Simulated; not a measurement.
**FH₄InO₂Si: single points with varied inputs**

How do the results and run time of FH₄InO₂Si respond when the settings are drawn wide?

Method: the settings change from run to run; program: unnamed code, Gaussian basis.

## (1) The relaxed structure

An earlier PBE0-D4 in a triple-zeta def2 set relaxation fixed the geometry. In takes a core potential in def2 sets; no spin-orbit term is included.

SMILES `[OH][In]([F])[O][SiH3]`, 9 atoms, charge 0, spin multiplicity 1.

Atoms are counted from 1 here; the program's logs count them from 0.

Bond lengths: O1–In2 1.955 Å, O1–H6 0.962 Å, In2–F3 1.946 Å, In2–O4 1.946 Å, O4–Si5 1.639 Å, Si5–H7 1.489 Å, Si5–H8 1.486 Å, Si5–H9 1.489 Å. Angles: In2–O1–H6 111.1°, O1–In2–F3 117.9°, O1–In2–O4 125.4°, F3–In2–O4 116.6°, In2–O4–Si5 135.9°, O4–Si5–H7 111.2°, O4–Si5–H8 107.9°, O4–Si5–H9 111.2°, H7–Si5–H8 109.2°, H7–Si5–H9 108.3°, H8–Si5–H9 109.1°.

## (2) r2SCAN0/def2-TZVPD

Options: D3(BJ) dispersion, the search for lower states set to light.

Input file in.yaml:

```yaml
crystal:
  periodic: [false, false, false]
  atoms:
    - {symbol: O, position_ang: [-2.484880, 1.874094, 0.672455]}
    - {symbol: In, position_ang: [-0.721718, 1.048249, 0.498901]}
    - {symbol: F, position_ang: [0.793243, 1.953163, 1.318227]}
    - {symbol: O, position_ang: [-0.343325, -0.619017, -0.430619]}
    - {symbol: Si, position_ang: [0.991392, -1.520386, -0.732579]}
    - {symbol: H, position_ang: [-2.434837, 2.694060, 1.172982]}
    - {symbol: H, position_ang: [2.000325, -0.745007, -1.506187]}
    - {symbol: H, position_ang: [0.572990, -2.704382, -1.526190]}
    - {symbol: H, position_ang: [1.626808, -1.980764, 0.533019]}
basis:
  gaussian: {orbitals: def2-TZVPD}
hamiltonian: {xc: {name: r2SCAN0}, dispersion: d3bj}
scf: {lower_state_search: light}
```

The run is started by

```console
$ dft run in.yaml --threads 4 --pin off --events-out ev --progress --plain --max-ram 10444MiB
```

The log of the run:

```text
Warning: the engine holds no damping parameters fitted to this dispersion correction and functional, so the run takes those fitted to r2scan0 beside the three-body term, which d3bj leaves out (hamiltonian.dispersion, under Limitations)
Functional definition: r2SCAN0
  name "r2SCAN0"
  cite "Bursch, Neugebauer, Ehlert & Grimme, J. Chem. Phys. 156, 134105 (2022) doi:10.1063/5.0086040"
  cite "Furness, Kaplan, Ning, Perdew & Sun, J. Phys. Chem. Lett. 11, 8208 (2020) doi:10.1021/acs.jpclett.0c02405"
  cite "Furness, Kaplan, Ning, Perdew & Sun, J. Phys. Chem. Lett. 11, 9248 (2020) doi:10.1021/acs.jpclett.0c03077"
  parent r2scan
  parameter a = 0.25
  parameter k0 = 0.174
  parameter k1 = 0.065
  parameter a1 = 4.9479
  exchange = (1 - a)*r2scan_x(k0 = k0, k1 = k1, a1 = a1) + a*exact_x
  correlation = r2scan_c
1578 factors; their error is unknown
mean field evaluation 1: about -19917.2333 eV, gradient 8.7e1 eV
mean field evaluation 2: about -19883.3056 eV, gradient 1.6e2 eV
mean field evaluation 4: about -19929.2553 eV, gradient 1.3e1 eV
mean field evaluation 8: about -19929.4948 eV, gradient 2.0e-1 eV
mean field evaluation 16: about -19929.5541 eV, gradient 9.2e-5 eV
mean field -19929.55405192 eV, -732.3976026710 hartree, gradient 2.1e-5 eV, S^2 0.000000; 0 other end points of the search recorded, 0 dependent functions left out
reference -19929.55406871 eV, -732.3976032880 hartree; 32, 32 occupied and 223, 223 virtual orbitals, 1578 factors
Total energy: -19929.60942159 eV, -732.3996374688 hartree
```

It took 5.5 s on 4 threads of AMD EPYC 7B13, shared host; peak memory 0.63 GiB.

## (3) wB97/def2-SVPD

Options: a point charge of 0.50 e beside it, the search for lower states set to off.

Changes to in.yaml since step 2:

```diff
@@ -13,4 +13,5 @@
 basis:
-  gaussian: {orbitals: def2-TZVPD}
-hamiltonian: {xc: {name: r2SCAN0}, dispersion: d3bj}
-scf: {lower_state_search: light}
+  gaussian: {orbitals: def2-SVPD, point_charges: [{charge: 0.50, position_ang: [5.337, -0.370, -0.702]}]}
+hamiltonian: {xc: {name: wB97}}
+scf: {lower_state_search: off}
+output: {forces: true}
```

Launched as before.

The log of the run (excerpt; [...] marks lines left out):

```text
Functional definition: wB97
  name "wB97"
  cite "Chai & Head-Gordon, J. Chem. Phys. 128, 084106 (2008) doi:10.1063/1.2834918"
  cite "Becke, J. Chem. Phys. 107, 8554 (1997) doi:10.1063/1.475007"
[...]
  # The coefficients of nought are those of the uniform gas.
[...]
      + integral(e_c_pw_opposite_spin*poly(b97_u_opposite, 1, cos1, cos2, cos3, cos4))
[...]
1392 factors; their error is unknown
701 factors; integrals over basis functions are off by at most 3.8e-5 eV
[...]
mean field -19922.24054065 eV, -732.1288360893 hartree, gradient 5.4e-6 eV, S^2 0.000000; 0 other end points of the search recorded, 0 dependent functions left out
[...]
reference -19922.24052387 eV, -732.1288354725 hartree; 32, 32 occupied and 125, 125 virtual orbitals, 1392 factors
Total energy: -19922.24052387 eV, -732.1288354725 hartree
Atom 0 at    -2.484880     1.874094     0.672455 Å, force    -0.202191     0.093231     0.009244 eV/Å
Atom 1 at    -0.721718     1.048249     0.498901 Å, force    -0.412440    -0.013656    -0.037253 eV/Å
Atom 2 at     0.793243     1.953163     1.318227 Å, force     0.554840     0.202768     0.192323 eV/Å
Atom 3 at    -0.343325    -0.619017    -0.430619 Å, force    -0.429933     0.190276    -0.024978 eV/Å
Atom 4 at     0.991392    -1.520386    -0.732579 Å, force     0.302912    -0.710278    -0.166215 eV/Å
Atom 5 at    -2.434837     2.694060     1.172982 Å, force    -0.155153     0.137936     0.057610 eV/Å
Atom 6 at     2.000325    -0.745007    -1.506187 Å, force     0.197774     0.129180    -0.083486 eV/Å
Atom 7 at     0.572990    -2.704382    -1.526190 Å, force     0.062503    -0.042177    -0.058384 eV/Å
Atom 8 at     1.626808    -1.980764     0.533019 Å, force     0.119031     0.003805     0.103875 eV/Å
Dipole moment:    -0.316399     0.085837     0.042398 e Å
Checks for a lower state left out: stability, starts, cluster_reference, orbital_swaps, neighbouring_geometries, increment
```

It took 3.1 s on 4 threads of AMD EPYC 7B13, shared host.

Largest force 0.790 eV/Å, dipole 1.59 D.

## (4) B2PLYP/def2-TZVPP

Options: coordinates scaled by 0.96, density fitting with def2-universal-jkfit, a grid of angular degree 47, high accuracy.

Input file in.yaml:

```yaml
crystal:
  periodic: [false, false, false]
  atoms:
    - {symbol: O, position_ang: [-2.385484, 1.799130, 0.645557]}
    - {symbol: In, position_ang: [-0.692849, 1.006319, 0.478945]}
    - {symbol: F, position_ang: [0.761513, 1.875037, 1.265498]}
    - {symbol: O, position_ang: [-0.329592, -0.594256, -0.413395]}
    - {symbol: Si, position_ang: [0.951737, -1.459571, -0.703275]}
    - {symbol: H, position_ang: [-2.337443, 2.586298, 1.126063]}
    - {symbol: H, position_ang: [1.920312, -0.715207, -1.445940]}
    - {symbol: H, position_ang: [0.550071, -2.596207, -1.465142]}
    - {symbol: H, position_ang: [1.561736, -1.901533, 0.511699]}
basis:
  gaussian: {orbitals: def2-TZVPP, fitting: {mean_field: def2-universal-jkfit}, final_grid: {core_spheres: 20, valence_spheres: 16, degree: 47}}
hamiltonian: {xc: {name: B2PLYP}}
accuracy: high
output: {forces: true}
```

Same command.

The log of the run (excerpt; [...] marks lines left out):

```text
Functional definition: B2PLYP
  name "B2PLYP"
  cite "Grimme, J. Chem. Phys. 124, 034108 (2006) doi:10.1063/1.2148954"
  cite "Becke, Phys. Rev. A 38, 3098 (1988) doi:10.1103/PhysRevA.38.3098"
  cite "Lee, Yang & Parr, Phys. Rev. B 37, 785 (1988) doi:10.1103/PhysRevB.37.785"
[...]
649 factors; integrals over basis functions are off by at most 1.6e0 eV
[...]
mean field -19910.05042057 eV, -731.6808574390 hartree, gradient 5.3e-8 eV, S^2 0.000000; 0 other end points of the search recorded, 0 dependent functions left out
12 core orbitals not correlated: weight in the atoms' cores, before any rotation towards them, 1.000 or more for the frozen orbitals, at most 0.000 for the correlated occupied ones
reference -19910.05045333 eV, -731.6808586431 hartree; 20, 20 occupied and 209, 209 virtual orbitals, 649 factors
second order -37.07618027 eV of doubles, -0.00000000 eV of singles
[...]
Total energy: -19920.06102201 eV, -732.0487402564 hartree
Atom 0 at    -2.385484     1.799130     0.645557 Å, force    -2.105002    -0.789724    -0.857361 eV/Å
Atom 1 at    -0.692849     1.006319     0.478945 Å, force    -0.312259    -0.054787    -0.089627 eV/Å
Atom 2 at     0.761513     1.875037     1.265498 Å, force     1.872497     1.103326     1.003156 eV/Å
Atom 3 at    -0.329592    -0.594256    -0.413395 Å, force    -1.557384    -0.484178    -0.567010 eV/Å
Atom 4 at     0.951737    -1.459571    -0.703275 Å, force     1.171124    -0.996694    -0.386658 eV/Å
Atom 5 at    -2.337443     2.586298     1.126063 Å, force    -0.110993     1.943988     1.144828 eV/Å
Atom 6 at     1.920312    -0.715207    -1.445940 Å, force     0.762435     0.535648    -0.559850 eV/Å
Atom 7 at     0.550071    -2.596207    -1.465142 Å, force    -0.216323    -0.907766    -0.590626 eV/Å
Atom 8 at     1.561736    -1.901533     0.511699 Å, force     0.495904    -0.349812     0.903149 eV/Å
Dipole moment:    -0.205460     0.147416     0.050168 e Å
```

Wall time 15 s (4 threads of AMD EPYC 7B13, shared host); peak memory 0.66 GiB.

Largest force 2.406 eV/Å, dipole 1.24 D.

## (5) rPW86-PBE/def2-TZVPP

Options: density fitting with def2-universal-jkfit, relativity set to none.

Input file in.yaml:

```yaml
crystal:
  periodic: [false, false, false]
  atoms:
    - {symbol: O, position_ang: [-2.484880, 1.874094, 0.672455]}
    - {symbol: In, position_ang: [-0.721718, 1.048249, 0.498901]}
    - {symbol: F, position_ang: [0.793243, 1.953163, 1.318227]}
    - {symbol: O, position_ang: [-0.343325, -0.619017, -0.430619]}
    - {symbol: Si, position_ang: [0.991392, -1.520386, -0.732579]}
    - {symbol: H, position_ang: [-2.434837, 2.694060, 1.172982]}
    - {symbol: H, position_ang: [2.000325, -0.745007, -1.506187]}
    - {symbol: H, position_ang: [0.572990, -2.704382, -1.526190]}
    - {symbol: H, position_ang: [1.626808, -1.980764, 0.533019]}
basis:
  gaussian: {orbitals: def2-TZVPP, fitting: {mean_field: def2-universal-jkfit}}
hamiltonian: {xc: {name: rPW86-PBE}, pseudopotentials: {relativity: none}}
output: {forces: true}
```

Launched as before.

The log of the run (excerpt; [...] marks lines left out):

```text
Functional definition: rPW86-PBE
  name "rPW86-PBE"
  cite "Murray, Lee & Langreth, J. Chem. Theory Comput. 5, 2754 (2009) doi:10.1021/ct900365q"
  cite "Perdew, Burke & Ernzerhof, Phys. Rev. Lett. 77, 3865 (1996) doi:10.1103/PhysRevLett.77.3865"
  parent pbe
[...]
649 factors; integrals over basis functions are off by at most 1.6e0 eV
[...]
mean field -19959.13369001 eV, -733.4846343212 hartree, gradient 8.1e-5 eV, S^2 0.000000; 0 other end points of the search recorded, 0 dependent functions left out
[...]
reference -19959.13385473 eV, -733.4846403744 hartree; 32, 32 occupied and 209, 209 virtual orbitals, 649 factors
Total energy: -19959.13385473 eV, -733.4846403744 hartree
Atom 0 at    -2.484880     1.874094     0.672455 Å, force    -0.850744    -0.029056    -0.172707 eV/Å
Atom 1 at    -0.721718     1.048249     0.498901 Å, force    -0.059334    -0.033302    -0.030349 eV/Å
Atom 2 at     0.793243     1.953163     1.318227 Å, force     0.706659     0.418033     0.379401 eV/Å
Atom 3 at    -0.343325    -0.619017    -0.430619 Å, force    -0.453692    -0.346641    -0.289217 eV/Å
Atom 4 at     0.991392    -1.520386    -0.732579 Å, force     0.556352    -0.323273    -0.092860 eV/Å
Atom 5 at    -2.434837     2.694060     1.172982 Å, force     0.043317     0.379685     0.235470 eV/Å
Atom 6 at     2.000325    -0.745007    -1.506187 Å, force     0.050132     0.011615    -0.037699 eV/Å
Atom 7 at     0.572990    -2.704382    -1.526190 Å, force    -0.029422    -0.042726    -0.032236 eV/Å
Atom 8 at     1.626808    -1.980764     0.533019 Å, force     0.036733    -0.034335     0.040197 eV/Å
Dipole moment:    -0.212942     0.113690     0.028523 e Å
```

Wall time 3.4 s (4 threads of AMD EPYC 7B13, shared host).

Largest force 0.904 eV/Å, dipole 1.17 D.

## (6) BHLYP/STO-3G

Set apart from the defaults: D3(BJ) with three-body dispersion, the search for lower states set to light.

Changes to in.yaml since step 5:

```diff
@@ -13,4 +13,5 @@
 basis:
-  gaussian: {orbitals: def2-TZVPP, fitting: {mean_field: def2-universal-jkfit}}
-hamiltonian: {xc: {name: rPW86-PBE}, pseudopotentials: {relativity: none}}
+  gaussian: {orbitals: STO-3G}
+hamiltonian: {xc: {name: BHLYP}, dispersion: d3bjatm}
+scf: {lower_state_search: light}
 output: {forces: true}
```

The command is unchanged.

The log of the run (excerpt; [...] marks lines left out):

```text
Functional definition: BHLYP
  name "BHLYP"
  cite "Becke, J. Chem. Phys. 98, 1372 (1993) doi:10.1063/1.464304"
  cite "Becke, Phys. Rev. A 38, 3098 (1988) doi:10.1103/PhysRevA.38.3098"
  cite "Lee, Yang & Parr, Phys. Rev. B 37, 785 (1988) doi:10.1103/PhysRevB.37.785"
[...]
739 factors; integrals over basis functions are off by at most 4.6e-5 eV
[...]
mean field -169262.33782339 eV, -6220.2761848763 hartree, gradient 7.0e-6 eV, S^2 0.000000; 0 other end points of the search recorded, 0 dependent functions left out
[...]
reference -169262.33795892 eV, -6220.2761898571 hartree; 46, 46 occupied and 9, 9 virtual orbitals, 739 factors
Total energy: -169262.60228216 eV, -6220.2859035567 hartree
Atom 0 at    -2.484880     1.874094     0.672455 Å, force     0.937312    -3.176588    -1.732913 eV/Å
Atom 1 at    -0.721718     1.048249     0.498901 Å, force     0.530038    -0.611809    -0.268245 eV/Å
Atom 2 at     0.793243     1.953163     1.318227 Å, force    -1.105409    -0.696269    -0.619770 eV/Å
Atom 3 at    -0.343325    -0.619017    -0.430619 Å, force    -1.321860     2.304795     1.141169 eV/Å
Atom 4 at     0.991392    -1.520386    -0.732579 Å, force     1.202860    -0.505414    -0.087289 eV/Å
Atom 5 at    -2.434837     2.694060     1.172982 Å, force     0.505617     2.173151     1.394655 eV/Å
Atom 6 at     2.000325    -0.745007    -1.506187 Å, force    -0.750283    -0.746323     0.619369 eV/Å
Atom 7 at     0.572990    -2.704382    -1.526190 Å, force     0.435812     0.956962     0.658115 eV/Å
Atom 8 at     1.626808    -1.980764     0.533019 Å, force    -0.434087     0.301496    -1.105091 eV/Å
Dipole moment:    -0.008188     0.147254     0.086077 e Å
```

Wall time 1 s (4 threads of AMD EPYC 7B13, shared host).

Largest force 3.738 eV/Å, dipole 0.82 D.

[end of part 1 of 2]
